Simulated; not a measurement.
# Cu on a Al(110) slab cut from the Fm-3m phase: a probe moved over the surface at fixed height, part 3 of 4

Aim: map the energy of Cu on a Al(110) slab cut from the Fm-3m phase (16 atoms of substrate and one adsorbate in a 2 × 2 cell) over two coordinates, and find its wells, ridges and stiffness.

DFT PBE+D3(BJ), scalar-relativistic, plane waves, PAW. Earlier steps stand in the parts before.

### Step 9. The run at (2/6, 0/8) of the map's two axes

input.yaml reads:

```yaml
crystal:
  lattice:
    - [5.6324246412, 0.0, 0.0]
    - [0.0, 7.9654513166, 0.0]
    - [0.0, 0.0, 21.2293510975]
  atoms:
    - { symbol: Al, position: [0.25, 0.25, 0.1884183827] }
    - { symbol: Al, position: [0.25, 0.75, 0.1884183827] }
    - { symbol: Al, position: [0.75, 0.25, 0.1884183827] }
    - { symbol: Al, position: [0.75, 0.75, 0.1884183827] }
    - { symbol: Al, position: [0.0, 0.0, 0.2547466541] }
    - { symbol: Al, position: [0.0, 0.5, 0.2547466541] }
    - { symbol: Al, position: [0.5, 0.0, 0.2547466541] }
    - { symbol: Al, position: [0.5, 0.5, 0.2547466541] }
    - { symbol: Al, position: [0.25, 0.25, 0.3240951258] }
    - { symbol: Al, position: [0.25, 0.75, 0.3240951258] }
    - { symbol: Al, position: [0.75, 0.25, 0.3240951258] }
    - { symbol: Al, position: [0.75, 0.75, 0.3240951258] }
    - { symbol: Al, position: [0.0, 0.0, 0.3876402562] }
    - { symbol: Al, position: [0.0, 0.5, 0.3876402562] }
    - { symbol: Al, position: [0.5, 0.0, 0.3876402562] }
    - { symbol: Al, position: [0.5, 0.5, 0.3876402562] }
    - { symbol: Cu, position: [0.1666666667, 0.0, 0.4912703667] }
basis:
  ecutwfc: 420
kpoints:
  mp_grid: { grid: [5, 4, 1] }
hamiltonian:
  xc: pbe
  dispersion: d3bj
scf:
  occupations: { method: gaussian, width: 0.1 }
output:
  forces: true
  eigenvalues: true
  write_density: true
  write_potential: true
  elf: true
  volumetric_format: npy
efield:
  axis: 3
  dipole_correction: true
  ramp_width: 0.04
```

Command:

```bash
dft run input.yaml --threads 1 --pin off --max-ram 3072MiB --backend cpu --events-out ev --progress --plain --runs-dir out
```

Output:

```text
Warning: RAYON_NUM_THREADS=1 ignored (pool sized by the plan → 1); use --threads N
Engine: dft, x86_64-unknown-linux-gnu
Pseudopotentials: kind: paw
Pseudopotential: Al, paw, valence charge 3, recommended cutoff 420 eV (normal), Al.paw
Pseudopotential: Cu, paw, valence charge 19, recommended cutoff 420 eV (normal), Cu.paw
Functional definition: PBE
  parameter kappa = 0.804
  parameter beta = 0.06672455060314922
  exchange = pbe_x(kappa = kappa, mu = beta*pi^2/3)
  correlation = pbe_c(beta = beta)
Crystal: 17 atoms, lattice volume = 952.451 Å³
Basis set: ecut = 420 eV, 18655 PW (Γ), exchange–correlation on 80×108×288 points (8 copies of the dense FFT grid, shifted against one another)
Bands: 51, of which v1, the nominal top of the filled ones, is band 34 counted from 1 (33 counted from 0)
Symmetry: 2 space group operations
Space group: Pm (ITA 6), of the structure as read, at distance tolerance 9.8e-5 Å
k-points: 9 of 20 (time reversal used)
Non-local potential: Al, projectors of the file, l = 0: 2, l = 1: 2, l = 2: 1
Non-local potential: Cu, projectors of the file, l = 0: 3, l = 1: 2, l = 2: 3, l = 3: 1
PAW form: soft (Blöchl's): semilocal exchange-correlation on the pseudo side does not see the compensation charge
PAW one-centre angular grid: Al, 110 points (default); XC on 64 Gauss nodes
PAW one-centre angular grid: Cu, 590 points (default); XC on 64 Gauss nodes
Initial density: superposition of atomic densities (neutral atoms: chi_scale 0, normalization atom), corrected by the library's trained network
Initial wavefunctions: pseudopotential atomic-orbital guess
Functional: x = pbe(κ = 0.804, μ = 0.2195149727645171), c = pbe(β = 0.06672455060314922)
SCF iter   1: F=—  HF=-15222.106398 eV  |F-HF|=—  |Δ(HF+E_count)|=         —  Δρ=1.62e-3  dr2=9.76e-2  ethr=1.77e-3  p=0.076 e·Å  D=1.43e-2 V/Å  ΔV_dip=-0.30 eV  dr2_dipole=1.81e-2  V_vac-E_F(+/−)=3.67/3.98 eV  ⟨swp⟩=15.4  Hψ=3003  notcnv=0  defer=1
efield: sawtooth ramp at fractional position 0.8198 (placed from the atoms, in the widest stretch of the axis that holds none; the zero of the levels goes with the place), width 0.0400; the density the first Hamiltonian is built on has a dipole p = 0.076 e·Å; the dipole correction subtracts the counter field D = 1.43e-2 V/Å, which shifts the + side's vacuum level by -0.30 eV against the − side's; the planar-averaged density in the ramp window peaks in size at 3.5e-5 e/Å³
preconditioner: auto → LDOS  [metal: Δε(μ)=0.067 eV  Ē_g=5.626 eV  σ=0.100 eV  W_gap=0.33  n_scr=88 (ndim 8)  ℏωp=9.2 eV  f_vac=0.552  D(μ)=8.51/eV (n_scr^D=32)  β→1.0]
SCF iter   2: F=—  HF=-15222.106203 eV  |F-HF|=—  |Δ(HF+E_count)|=   1.95e-4  Δρ=1.71e-3  dr2=3.48e-2  ethr=1.46e-4  p=0.070 e·Å  D=1.32e-2 V/Å  ΔV_dip=-0.28 eV  dr2_dipole=1.82e-3  V_vac-E_F(+/−)=3.75/4.03 eV  ⟨swp⟩=2.0  Hψ=783  notcnv=0  defer=34
SCF iter   3: F=—  HF=-15222.109702 eV  |F-HF|=—  |Δ(HF+E_count)|=   3.50e-3  Δρ=2.69e-3  dr2=4.09e-2  ethr=5.19e-5  p=0.075 e·Å  D=1.42e-2 V/Å  ΔV_dip=-0.30 eV  dr2_dipole=6.84e-5  V_vac-E_F(+/−)=3.71/4.01 eV  ⟨swp⟩=2.0  Hψ=728  notcnv=0  defer=34
SCF iter   4: F=—  HF=-15222.101759 eV  |F-HF|=—  |Δ(HF+E_count)|=   7.94e-3  Δρ=3.59e-4  dr2=1.72e-3  ethr=5.19e-5  p=0.072 e·Å  D=1.36e-2 V/Å  ΔV_dip=-0.29 eV  dr2_dipole=1.97e-4  V_vac-E_F(+/−)=3.72/4.01 eV  ⟨swp⟩=2.0  Hψ=614  notcnv=0  defer=12
SCF iter   5: F=—  HF=-15222.101555 eV  |F-HF|=—  |Δ(HF+E_count)|=   2.04e-4  Δρ=1.27e-4  dr2=2.57e-4  ethr=2.57e-6  p=0.070 e·Å  D=1.33e-2 V/Å  ΔV_dip=-0.28 eV  dr2_dipole=4.08e-5  V_vac-E_F(+/−)=3.73/4.01 eV  ⟨swp⟩=2.1  Hψ=594  notcnv=0  defer=12
SCF iter   6: F=—  HF=-15222.101547 eV  |F-HF|=—  |Δ(HF+E_count)|=   8.57e-6  Δρ=2.01e-5  dr2=1.19e-5  ethr=3.84e-7  p=0.069 e·Å  D=1.32e-2 V/Å  ΔV_dip=-0.28 eV  dr2_dipole=2.80e-6  V_vac-E_F(+/−)=3.73/4.01 eV  ⟨swp⟩=2.0  Hψ=630  notcnv=0  defer=12
SCF iter   7: F=—  HF=-15222.102105 eV  |F-HF|=—  |Δ(HF+E_count)|=   5.58e-4  Δρ=5.78e-6  dr2=6.56e-7  ethr=1.77e-8  p=0.069 e·Å  D=1.31e-2 V/Å  ΔV_dip=-0.28 eV  dr2_dipole=1.09e-7  V_vac-E_F(+/−)=3.73/4.01 eV  ⟨swp⟩=2.1  Hψ=649  notcnv=0  defer=12
SCF iter   8: F=-15222.102105 eV  HF=-15222.102105 eV  |F-HF|=7.33e-8  |Δ(HF+E_count)|=   5.88e-7  Δρ=1.62e-6  dr2=5.44e-8  ethr=1.49e-10  p=0.069 e·Å  D=1.31e-2 V/Å  ΔV_dip=-0.28 eV  dr2_dipole=1.23e-8  V_vac-E_F(+/−)=3.73/4.01 eV  ⟨swp⟩=28.6  Hψ=4540  notcnv=0
SCF 1 converged in 8 iterations: F = -15222.102105 eV  dr2 = 5.44e-8
WARN: The output density's exchange-correlation potential varies sharply where the density is thin. Do not read a vacuum level from v_tot or v_xc, or from such a field of the output density. On a cell that repeats whose density bears no net charge and no dipole along the vacuum's axis use v_es (v_loc + v_h of the components); under efield.dipole_correction with no amplitude use v_es + v_field, which holds any external_charges[].barrier, or the levels of the report's work_function block, which leave it out; under a non-zero efield.amplitude the vacuum is tilted and has no level; on a cell that repeats and bears such a dipole with no correction it is tilted too, and efield.dipole_correction with no amplitude gives each side of its ramp a level where efield: is served; in a cell that repeats whose density bears a net charge (total_charge, or a fill off its count) it is curved and has none; of a slab under crystal.periodic whose density bears no net charge use v_es, which has a level on each side, short of where the two are joined; of another it falls or rises all the way out and has none; of a slab beside external_charges read slab_vacuum_level instead, which it has where they leave it neutral. The grid or the basis barely resolves most such structure, and the values can differ between equally converged runs; as a rule a tighter scf.convergence.dr2_threshold does not remove it. Where the density itself ripples (under the LDA too) a higher basis.ecutwfc lessens it. The files hold the spikes' plane waves up to the density's cutoff. Files: v_tot_of_output_density and the like, and their columns of v_z.tsv (output.write_potential); v_xc_of_output_density and the like, and their columns of v_comp_z.tsv (output.write_potential_components). Measured: with its Gaussian average of σ = 0.25 Å subtracted twice, the exchange-correlation potential is over 0.1 eV at 241 of the grid points where the equally averaged density (valence and model cores) is under 1e-3 e/Å³, and 0.256 eV at the most among them, at an averaged density of 4.2e-8 e/Å³. The input density's (outcome.potential() and, of a run that writes arrays, v_tot and v_xc) is over 0.1 eV, so measured, at 180 points of its own thin density, 0.175 eV at the most. See output.write_potential in the manual, Limitations
SCF converged after 8 iterations
Free energy (F): -15222.102105 eV
Harris-Foulkes:  -15222.102105 eV  (|F-HF|=7.33e-8)
Internal energy: -15222.055865 eV  (E = F + TS)
E sigma→0 (E₀):  -15222.078985 eV
Entropy (-TS):   -0.046240 eV (-2.720 meV/atom)
Fermi energy:    -0.290182 eV
Dipole field:    D = 0.013057 V/Å  (p = 0.068728 e·Å, saw-weighted, corrected)
Work function:   Φ+ = 3.7311 eV   Φ− = 4.0083 eV
Levels:          The Fermi level and band energies are counted from a zero that moves with the ramp; work functions are not
--- Per-component energies (eV) ---
  E_band       = -877.416892
  E_kinetic    = 643.978076
  E_local      = -19331.860341  (includes V_loc(G=0)·N_el)
  E_nonlocal   = 569.928579
  E_hartree    = 9163.359770
  E_xc         = -708.947527
  E_vxc        = -556.504330  (∫ρ·V_xc dr)
  E_paw        = -9150.449103  (= ΣΔE_a)
  E_vpaw       = -529.558007  (= ΣTr[D̂ρ^β])
  E_aug_tail   = 0.000247  (compensation charges beyond the density's cutoff)
  E_efield     = 0.000449  (sawtooth field / dipole correction)
  E_vefield    = -0.116459  (∫n·V_field dr)
  E_ewald      = 3595.523120
  E_disp       = -3.589136  (pairwise vdW)
  E_smearing   = -0.046240  (= −TS)
  E_closure    = -0.000000  (closes the sum)
  Σ components = -15222.102105   (vs F -15222.102105, Δ=0.00e0)
--- Forces (eV/Å), atoms counted from 1 ---
  atom   1  Al     0.01249222    -0.00979097     0.20156615
  atom   2  Al     0.01249222     0.00979097     0.20156615
  atom   3  Al     0.00472232    -0.01385469     0.19466396
  atom   4  Al     0.00472232     0.01385469     0.19466396
  atom   5  Al    -0.17122029     0.00000000    -0.14315093
  atom   6  Al    -0.05198584     0.00000000    -0.08742908
  atom   7  Al     0.18341303     0.00000000    -0.13223101
  atom   8  Al     0.01794012     0.00000000    -0.08574064
  atom   9  Al     0.05118279     0.02006971    -0.07580080
  atom  10  Al     0.05118279    -0.02006971    -0.07580080
  atom  11  Al    -0.02770701    -0.07211956    -0.06569839
  atom  12  Al    -0.02770701     0.07211956    -0.06569839
  atom  13  Al    -0.33016008     0.00000000     0.33297565
  atom  14  Al     0.00526730     0.00000000     0.02934262
  atom  15  Al     0.01637314     0.00000000     0.45875412
  atom  16  Al    -0.01398170     0.00000000    -0.00000486
  atom  17  Cu     0.26295928     0.00000000    -0.88192415
  max |Σ_I F_I| component: 5.36e-5 eV/Å
--- Band table (eV; the first three rows and the last of 9) ---
  k-point 0: bands = ["-112.0686", "-69.6137", "-69.4381", "-69.3709", "-10.7478", "-8.5079", "-8.4394", "-8.3272", "-6.2146", "-6.1863", "-6.1084", "-6.0689", "-5.1334", "-4.2076", "-4.1632", "-3.8901", "-3.8468", "-3.7953", "-3.7310", "-3.2248", "-2.8211", "-2.5980", "-2.4828", "-2.4426", "-2.2883", "-2.2162", "-2.1722", "-2.1210", "-2.0080", "-1.8926", "-1.0426", "-0.9914", "-0.8385", "-0.6037", "-0.4651", "-0.2157", "-0.0978", "0.7175", "0.8826", "1.4002", "1.4095", "1.5740", "1.6779", "1.7164", "1.8249", "1.8647", "2.2225", "2.4356", "2.5561", "2.9245", "3.3124"]
  k-point 1: bands = ["-112.0686", "-69.6137", "-69.4381", "-69.3709", "-10.6035", "-9.4580", "-8.1926", "-7.3984", "-6.8282", "-6.0712", "-6.0411", "-5.1779", "-4.9666", "-4.9407", "-4.9057", "-3.8720", "-3.7567", "-3.6892", "-3.5569", "-3.0284", "-2.9871", "-2.6616", "-2.4952", "-2.4745", "-2.3723", "-2.3246", "-2.2336", "-2.1455", "-2.0818", "-1.7949", "-1.4027", "-0.5342", "-0.3521", "-0.3335", "-0.3078", "-0.1313", "0.4052", "0.4897", "0.5378", "0.8322", "0.8904", "0.9234", "1.4899", "1.8582", "2.1452", "2.2168", "2.4182", "2.6420", "2.6915", "2.7578", "2.9409"]
  k-point 2: bands = ["-112.0686", "-69.6137", "-69.4381", "-69.3709", "-10.1749", "-10.1694", "-7.8194", "-7.7598", "-5.6676", "-5.6509", "-5.6384", "-5.6224", "-5.5903", "-5.5858", "-4.9388", "-4.5728", "-3.4404", "-3.3730", "-3.2838", "-3.2710", "-3.0523", "-2.9984", "-2.6633", "-2.3596", "-2.3417", "-2.3224", "-2.1623", "-2.0465", "-1.5690", "-1.1879", "-1.1835", "-1.1414", "-1.1344", "-0.2969", "-0.0831", "-0.0422", "-0.0210", "0.1753", "0.6888", "0.8778", "1.3972", "1.4057", "1.4172", "1.4257", "1.5742", "2.1245", "2.3785", "2.6761", "2.8643", "2.8778", "3.0269"]
  k-point 8: bands = ["-112.0686", "-69.6137", "-69.4381", "-69.3709", "-9.4381", "-9.4315", "-8.5204", "-8.5151", "-7.0969", "-7.0289", "-6.1864", "-6.1232", "-4.8877", "-4.8810", "-4.3025", "-4.0080", "-4.0078", "-3.8510", "-3.3535", "-2.9704", "-2.5343", "-2.5078", "-2.3511", "-2.2844", "-2.2275", "-2.1594", "-2.1006", "-1.6868", "-1.4255", "-1.4107", "-1.4048", "-1.3583", "-0.9092", "-0.3344", "0.1264", "0.6268", "0.9920", "1.0076", "1.2236", "1.2540", "1.4238", "1.6193", "2.1161", "2.1332", "2.2472", "2.4424", "2.8855", "2.9603", "3.0529", "3.2397", "3.6538"]
```

It took 45 s on 1 thread of Intel Xeon Platinum 8488C (Sapphire Rapids), shared host; peak memory 0.98 GiB.

Read from this run: work function 3.73 eV (top face), 4.01 eV (bottom face); dipole along +c 0.069 e·Å per cell.

Plane-averaged electrostatic potential energy of an electron across the slab, counted from the Fermi level:

(z (Å), V (eV)): (0.00, 4.01), (0.29, 4.00), (0.59, 4.00), (0.88, 3.99), (1.18, 3.97), (1.77, 3.86), (2.06, 3.71), (2.36, 3.39), (2.65, 2.77), (2.95, 1.55), (3.24, -0.74), (3.54, -2.86), (3.83, -3.65), (4.42, -5.05), (4.72, -5.60), (5.01, -5.02), (5.31, -4.42), (5.60, -4.43), (5.90, -4.87), (6.19, -5.08), (6.49, -4.75), (7.08, -4.73), (7.37, -5.68), (7.67, -5.90), (7.96, -4.85), (8.26, -4.03), (8.55, -3.36), (8.85, -1.87), (9.14, 0.69), (9.73, 2.44), (10.02, 1.75), (10.32, 1.26), (10.61, 1.32), (10.91, 2.02), (11.20, 2.97), (11.50, 3.41), (11.79, 3.57), (12.38, 3.69), (12.68, 3.71), (12.97, 3.72), (13.27, 3.73), (13.56, 3.73), (13.86, 3.73), (14.15, 3.73), (14.45, 3.73), (15.04, 3.73), (15.33, 3.73), (15.63, 3.73), (15.92, 3.73), (16.22, 3.73)

Density in a lattice plane of the grid's cell (edges 5.63 and 21.23 Å, at 0.000 of the third edge), which holds Al and Cu.

Ten even steps from '0' (-0.01 e/Å³) to '9' (46.68 e/Å³):
```
000000
000000
000000
000000
000000
000000
000000
000000
000000
090000
000000
000000
000000
000000
000000
000000
000000
000000
000000
000000
```
Columns run along the first of these edges and rows up along the second, over one cell in 6 and 20 even steps from the bottom left corner. Atoms in the plane (fractional): Al at (0.00, 0.25), Al at (0.50, 0.25), Al at (0.00, 0.39), Al at (0.50, 0.39), Cu at (0.17, 0.49).

ELF in the same plane.

Ten even steps from ' ' (0.00) to '@' (0.83):
```
            
            
            
            
            
            
            
..          
::....    ..
::@@::::  ::
**::==%%##++
::**%%--@@@@
==++++==++++
##====##++==
--##**--****
++++++**++++
............
            
            
            
```
Columns run along the first of these edges and rows up along the second, over one cell in 6 and 20 even steps from the bottom left corner. Atoms in the plane (fractional): Al at (0.00, 0.25), Al at (0.50, 0.25), Al at (0.00, 0.39), Al at (0.50, 0.39), Cu at (0.17, 0.49).

Both are smooth fields of the valence electrons: close to the nuclei they are not physical.

The highest ELF values outside the cores: 0.88 beside Al, off the lines to its neighbours, 1.0 Å from Al; 0.83 on the Al–Cu line, 0.9 Å from Al; 0.80 on the Al–Al line, 1.2 Å from Al.

### Step 10. Grid point (0/6, 4/8) of the map's two axes

input.yaml, as its differences from that of step 9:

```diff
@@ -22,3 +22,3 @@
     - { symbol: Al, position: [0.5, 0.5, 0.3876402562] }
-    - { symbol: Cu, position: [0.1666666667, 0.0, 0.4912703667] }
+    - { symbol: Cu, position: [0.0, 0.25, 0.4912703667] }
 basis:
@@ -35,6 +35,2 @@
   eigenvalues: true
-  write_density: true
-  write_potential: true
-  elf: true
-  volumetric_format: npy
 efield:
```

Command:

```bash
dft run input.yaml --threads 1 --pin off --max-ram 3072MiB --backend cpu --events-out ev --progress --plain --runs-dir out
```

Output (excerpt; [...] marks lines left out):

```text
[...]
SCF converged after 9 iterations
Free energy (F): -15221.839463 eV
[...]
E sigma→0 (E₀):  -15221.813207 eV
Entropy (-TS):   -0.052513 eV (-3.089 meV/atom)
Fermi energy:    -0.421675 eV
Dipole field:    D = -0.001150 V/Å  (p = -0.006054 e·Å, saw-weighted, corrected)
Work function:   Φ+ = 4.0773 eV   Φ− = 4.0529 eV
[...]
  atom   2  Al     0.09080244     0.00000000     0.15685047
  atom   3  Al     0.05216789     0.00000000     0.17780819
  atom   4  Al    -0.09080244     0.00000000     0.15685047
  atom   5  Al     0.00000000     0.04534238    -0.13950321
  atom   6  Al     0.00000000    -0.04534238    -0.13950321
  atom   7  Al     0.00000000    -0.04236643    -0.09667222
  atom   8  Al     0.00000000     0.04236643    -0.09667222
[...]
--- Band table (eV; the first three rows and the last of 9) ---
[...]
```

Wall time 32 s (1 thread of Intel Xeon Platinum 8488C (Sapphire Rapids), shared host); peak memory 0.97 GiB.

This gives work function 4.08 eV (top face), 4.05 eV (bottom face); dipole along +c -0.006 e·Å per cell.

### Step 11. Grid point (2/6, 4/8) of the map's two axes

input.yaml, as its differences from that of step 10:

```diff
@@ -22,3 +22,3 @@
     - { symbol: Al, position: [0.5, 0.5, 0.3876402562] }
-    - { symbol: Cu, position: [0.0, 0.25, 0.4912703667] }
+    - { symbol: Cu, position: [0.1666666667, 0.25, 0.4912703667] }
 basis:
```

Command:

```bash
dft run input.yaml --threads 1 --pin off --max-ram 3072MiB --backend cpu --events-out ev --progress --plain --runs-dir out
```

Output (excerpt; [...] marks lines left out):

```text
[...]
SCF converged after 9 iterations
Free energy (F): -15221.774282 eV
[...]
E sigma→0 (E₀):  -15221.746649 eV
Entropy (-TS):   -0.055266 eV (-3.251 meV/atom)
Fermi energy:    -0.433039 eV
Dipole field:    D = -0.003383 V/Å  (p = -0.017806 e·Å, saw-weighted, corrected)
Work function:   Φ+ = 4.1191 eV   Φ− = 4.0473 eV
[...]
  atom   2  Al     0.04784222     0.00000000     0.17470564
  atom   3  Al     0.04238621     0.00000000     0.18550872
  atom   4  Al    -0.04635919     0.00000000     0.14827093
  atom   5  Al    -0.09145225     0.02657427    -0.13634177
  atom   6  Al    -0.09145225    -0.02657427    -0.13634177
  atom   7  Al     0.08940696    -0.02416006    -0.11253299
  atom   8  Al     0.08940696     0.02416006    -0.11253299
[...]
--- Band table (eV; the first three rows and the last of 9) ---
[...]
```

Run time: 35 s. Hardware: 1 thread of Intel Xeon Platinum 8488C (Sapphire Rapids), shared host; peak memory 0.97 GiB.

This gives work function 4.12 eV (top face), 4.05 eV (bottom face); dipole along +c -0.018 e·Å per cell.

### Step 12. The run at (0/6, 1/8) of the map's two axes

input.yaml, as its differences from that of step 11:

```diff
@@ -22,3 +22,3 @@
     - { symbol: Al, position: [0.5, 0.5, 0.3876402562] }
-    - { symbol: Cu, position: [0.1666666667, 0.25, 0.4912703667] }
+    - { symbol: Cu, position: [0.0, 0.0625, 0.4912703667] }
 basis:
```

Command:

```bash
dft run input.yaml --threads 1 --pin off --max-ram 3072MiB --backend cpu --events-out ev --progress --plain --runs-dir out
```

Output (excerpt; [...] marks lines left out):

```text
[...]
SCF converged after 9 iterations
Free energy (F): -15221.914287 eV
[...]
E sigma→0 (E₀):  -15221.891629 eV
Entropy (-TS):   -0.045315 eV (-2.666 meV/atom)
Fermi energy:    -0.311773 eV
Dipole field:    D = 0.013006 V/Å  (p = 0.068458 e·Å, saw-weighted, corrected)
Work function:   Φ+ = 3.7588 eV   Φ− = 4.0349 eV
[...]
  atom   2  Al     0.03965153    -0.00820998     0.17886897
  atom   3  Al     0.00934670    -0.00775531     0.18744235
  atom   4  Al    -0.03965153    -0.00820998     0.17886897
  atom   5  Al     0.00000000     0.02559363    -0.14948108
  atom   6  Al     0.00000000    -0.00908522    -0.08908709
  atom   7  Al     0.00000000    -0.00223530    -0.12372048
  atom   8  Al     0.00000000     0.01212363    -0.09677975
[...]
--- Band table (eV; the first three rows and the last of 9) ---
[...]
```

Run time: 32 s. Hardware: 1 thread of Intel Xeon Platinum 8488C (Sapphire Rapids), shared host; peak memory 0.97 GiB.

From the log: work function 3.76 eV (top face), 4.03 eV (bottom face); dipole along +c 0.068 e·Å per cell.

(Continued in part 4 of 4.)
